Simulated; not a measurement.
**Ionising hafnium step by step, Hf to Hf²³⁺**

How much does each further electron of hafnium cost? Each ion is computed in its NIST ground configuration. Each value is a difference of total energies (Δ-SCF).

Program: a radial shooting solver on a logarithmic mesh, Libxc functionals. Level of theory: scalar-relativistic Kohn-Sham, exchange-only LDA, spin-polarised, spherical densities, point nucleus; open shells are filled with parallel spins first. These are calculated values, not measurements, unless marked.

### 1 The atom as given

```
element             : hafnium (Z = 72)
charges             : 0 to 23
first configuration : [Xe] 4f14 5d2 6s2
last configuration  : [Kr] 4d10 4f3
```

The outer shells:

Hf
```
[Xe] core
4f [↑↓][↑↓][↑↓][↑↓][↑↓][↑↓][↑↓]
5d [↑ ][↑ ][  ][  ][  ]
6s [↑↓]
```

Hf²³⁺
```
[Kr] core
4d [↑↓][↑↓][↑↓][↑↓][↑↓]
4f [↑ ][↑ ][↑ ][  ][  ][  ][  ]
```

### 2 Hf, [Xe] 4f14 5d2 6s2

Settings of this run:

```text
Z 72
configuration [Xe] 4f14 5d2 6s2
relativity scalar-relativistic
functional lda,
spin polarised
nucleus point
c 137.035999084
```

### 3 Hf⁺, [Xe] 4f14 5d1 6s2

Settings of this run:

```text
Z 72
configuration [Xe] 4f14 5d1 6s2
relativity scalar-relativistic
functional lda,
spin polarised
nucleus point
c 137.035999084
```

### 4 Hf²⁺, [Xe] 4f14 5d2

Settings of this run:

```text
Z 72
configuration [Xe] 4f14 5d2
relativity scalar-relativistic
functional lda,
spin polarised
nucleus point
c 137.035999084
```

### 5 Hf³⁺, [Xe] 4f14 5d1

Settings of this run:

```text
Z 72
configuration [Xe] 4f14 5d1 6s0 6p0
relativity scalar-relativistic
functional lda,
spin polarised
nucleus point
c 137.035999084
```

### 6 Hf⁴⁺, [Xe] 4f14

Settings of this run:

```text
Z 72
configuration [Xe] 4f14
relativity scalar-relativistic
functional lda,
spin polarised
nucleus point
c 137.035999084
```

### 7 Hf⁵⁺, [Xe] 4f13

Settings of this run:

```text
Z 72
configuration [Xe] 4f13
relativity scalar-relativistic
functional lda,
spin polarised
nucleus point
c 137.035999084
```

### 8 Hf⁶⁺, [Kr] 4d10 4f13 5s2 5p5

Settings of this run:

```text
Z 72
configuration [Kr] 4d10 4f13 5s2 5p5 6s0 5d0
relativity scalar-relativistic
functional lda,
spin polarised
nucleus point
c 137.035999084
```

### 9 Hf⁷⁺, [Kr] 4d10 4f13 5s2 5p4

Settings of this run:

```text
Z 72
configuration [Kr] 4d10 4f13 5s2 5p4 6s0 5d0
relativity scalar-relativistic
functional lda,
spin polarised
nucleus point
c 137.035999084
```

### 10 Hf⁸⁺, [Kr] 4d10 4f13 5s2 5p3

Settings of this run:

```text
Z 72
configuration [Kr] 4d10 4f13 5s2 5p3
relativity scalar-relativistic
functional lda,
spin polarised
nucleus point
c 137.035999084
```

### 11 Hf⁹⁺, [Kr] 4d10 4f13 5s2 5p2

Settings of this run:

```text
Z 72
configuration [Kr] 4d10 4f13 5s2 5p2 6s0 5d0
relativity scalar-relativistic
functional lda,
spin polarised
nucleus point
c 137.035999084
```

### 12 Hf¹⁰⁺, [Kr] 4d10 4f12 5s2 5p2

Settings of this run:

```text
Z 72
configuration [Kr] 4d10 4f12 5s2 5p2
relativity scalar-relativistic
functional lda,
spin polarised
nucleus point
c 137.035999084
```

### 13 Hf¹¹⁺, [Kr] 4d10 4f12 5s2 5p1

Settings of this run:

```text
Z 72
configuration [Kr] 4d10 4f12 5s2 5p1 6s0 5d0
relativity scalar-relativistic
functional lda,
spin polarised
nucleus point
c 137.035999084
```

### 14 Hf¹²⁺, [Kr] 4d10 4f12 5s2

Settings of this run:

```text
Z 72
configuration [Kr] 4d10 4f12 5s2
relativity scalar-relativistic
functional lda,
spin polarised
nucleus point
c 137.035999084
```

### 15 Hf¹³⁺, [Kr] 4d10 4f11 5s2

Settings of this run:

```text
Z 72
configuration [Kr] 4d10 4f11 5s2
relativity scalar-relativistic
functional lda,
spin polarised
nucleus point
c 137.035999084
```

### 16 Hf¹⁴⁺, [Kr] 4d10 4f11 5s1

Settings of this run:

```text
Z 72
configuration [Kr] 4d10 4f11 5s1 5p0 6s0
relativity scalar-relativistic
functional lda,
spin polarised
nucleus point
c 137.035999084
```

### 17 Hf¹⁵⁺, [Kr] 4d10 4f11

Settings of this run:

```text
Z 72
configuration [Kr] 4d10 4f11
relativity scalar-relativistic
functional lda,
spin polarised
nucleus point
c 137.035999084
```

### 18 Hf¹⁶⁺, [Kr] 4d10 4f10

Settings of this run:

```text
Z 72
configuration [Kr] 4d10 4f10
relativity scalar-relativistic
functional lda,
spin polarised
nucleus point
c 137.035999084
```

### 19 Hf¹⁷⁺, [Kr] 4d10 4f9

Settings of this run:

```text
Z 72
configuration [Kr] 4d10 4f9 5s0 5p0
relativity scalar-relativistic
functional lda,
spin polarised
nucleus point
c 137.035999084
```

### 20 Hf¹⁸⁺, [Kr] 4d10 4f8

Settings of this run:

```text
Z 72
configuration [Kr] 4d10 4f8 5s0 5p0
relativity scalar-relativistic
functional lda,
spin polarised
nucleus point
c 137.035999084
```

### 21 Hf¹⁹⁺, [Kr] 4d10 4f7

Settings of this run:

```text
Z 72
configuration [Kr] 4d10 4f7 5s0 5p0
relativity scalar-relativistic
functional lda,
spin polarised
nucleus point
c 137.035999084
```

### 22 Hf²⁰⁺, [Kr] 4d10 4f6

Settings of this run:

```text
Z 72
configuration [Kr] 4d10 4f6
relativity scalar-relativistic
functional lda,
spin polarised
nucleus point
c 137.035999084
```

### 23 Hf²¹⁺, [Kr] 4d10 4f5

Settings of this run:

```text
Z 72
configuration [Kr] 4d10 4f5 5s0 5p0
relativity scalar-relativistic
functional lda,
spin polarised
nucleus point
c 137.035999084
```

### 24 Hf²²⁺, [Kr] 4d10 4f4

Settings of this run:

```text
Z 72
configuration [Kr] 4d10 4f4 5s0 5p0
relativity scalar-relativistic
functional lda,
spin polarised
nucleus point
c 137.035999084
```

### 25 Hf²³⁺, [Kr] 4d10 4f3

Settings of this run:

```text
Z 72
configuration [Kr] 4d10 4f3
relativity scalar-relativistic
functional lda,
spin polarised
nucleus point
c 137.035999084
```

Q: Predict the outcome of this session. Wanted: for each run, species; configuration; Δ-SCF; −ε(HOMO); NIST; error.

As calculated:

```tsv
species	configuration	Δ-SCF (eV)	−ε(HOMO) (eV)	NIST (eV)	error (%)
Hf	[Xe] 4f14 5d2 6s2	6.055	2.393	6.825 (exp.)	-11.3
Hf⁺	[Xe] 4f14 5d1 6s2	14.412	10.065	14.61 (theory)	-1.4
Hf²⁺	[Xe] 4f14 5d2	21.453	16.563	22.55 (theory)	-4.9
Hf³⁺	[Xe] 4f14 5d1	31.998	26.559	33.37 (semi-emp.)	-4.1
Hf⁴⁺	[Xe] 4f14	67.868	56.350	68.37 (semi-emp.)	-0.7
Hf⁵⁺	[Xe] 4f13	100.40	79.655	98 (theory)	+2.4
Hf⁶⁺	[Kr] 4d10 4f13 5s2 5p5	117.09	98.523	118 (theory)	-0.8
Hf⁷⁺	[Kr] 4d10 4f13 5s2 5p4	134.04	118.06	137 (theory)	-2.2
Hf⁸⁺	[Kr] 4d10 4f13 5s2 5p3	156.36	138.21	157 (theory)	-0.4
Hf⁹⁺	[Kr] 4d10 4f13 5s2 5p2	174.05	159.60	187 (theory)	-6.9
Hf¹⁰⁺	[Kr] 4d10 4f12 5s2 5p2	197.13	187.73	209 (theory)	-5.7
Hf¹¹⁺	[Kr] 4d10 4f12 5s2 5p1	216.21	206.78	230 (theory)	-6.0
Hf¹²⁺	[Kr] 4d10 4f12 5s2	251.11	235.05	270 (theory)	-7.0
Hf¹³⁺	[Kr] 4d10 4f11 5s2	300.16	267.41	310 (theory)	-3.2
Hf¹⁴⁺	[Kr] 4d10 4f11 5s1	326.05	292.92	334 (theory)	-2.4
Hf¹⁵⁺	[Kr] 4d10 4f11	337.19	319.69	359 (theory)	-6.1
Hf¹⁶⁺	[Kr] 4d10 4f10	373.08	354.93	399 (theory)	-6.5
Hf¹⁷⁺	[Kr] 4d10 4f9	410.23	391.47	440 (theory)	-6.8
Hf¹⁸⁺	[Kr] 4d10 4f8	448.59	429.24	481 (theory)	-6.7
Hf¹⁹⁺	[Kr] 4d10 4f7	498.72	478.36	520 (theory)	-4.1
Hf²⁰⁺	[Kr] 4d10 4f6	540.28	519.34	570 (theory)	-5.2
Hf²¹⁺	[Kr] 4d10 4f5	583.00	561.50	610 (theory)	-4.4
Hf²²⁺	[Kr] 4d10 4f4	626.84	604.79	650 (theory)	-3.6
```

In words: Reference values: NIST Atomic Spectra Database (exp. measured, semi-emp. semi-empirical, theory a theoretical value adopted there). The steepest step, after dividing by the final charge, comes at Hf⁴⁺ in [Xe] 4f14, where the value goes from 31.998 to 67.868 eV. There the highest level belongs to another shell. The Δ-SCF values miss the measured or semi-empirical entries by -5.4 % in the signed mean; the largest miss is -11.3 % (Hf). Minus the highest eigenvalue gives 40 to 96 % of the Δ-SCF value along the ladder. Open shells are spherical and high-spin; term and fine-structure splittings are not resolved. Spin-orbit splitting is averaged out at the scalar-relativistic level.

**Sources of the measured values.**

NIST Atomic Spectra Database reports: ionisation energy of Hf 6.82507 eV.

Time and hardware: 24 timed runs behind this needed 0.22 to 3.7 s of wall time each (median 0.27 s), on one thread (processor not recorded).
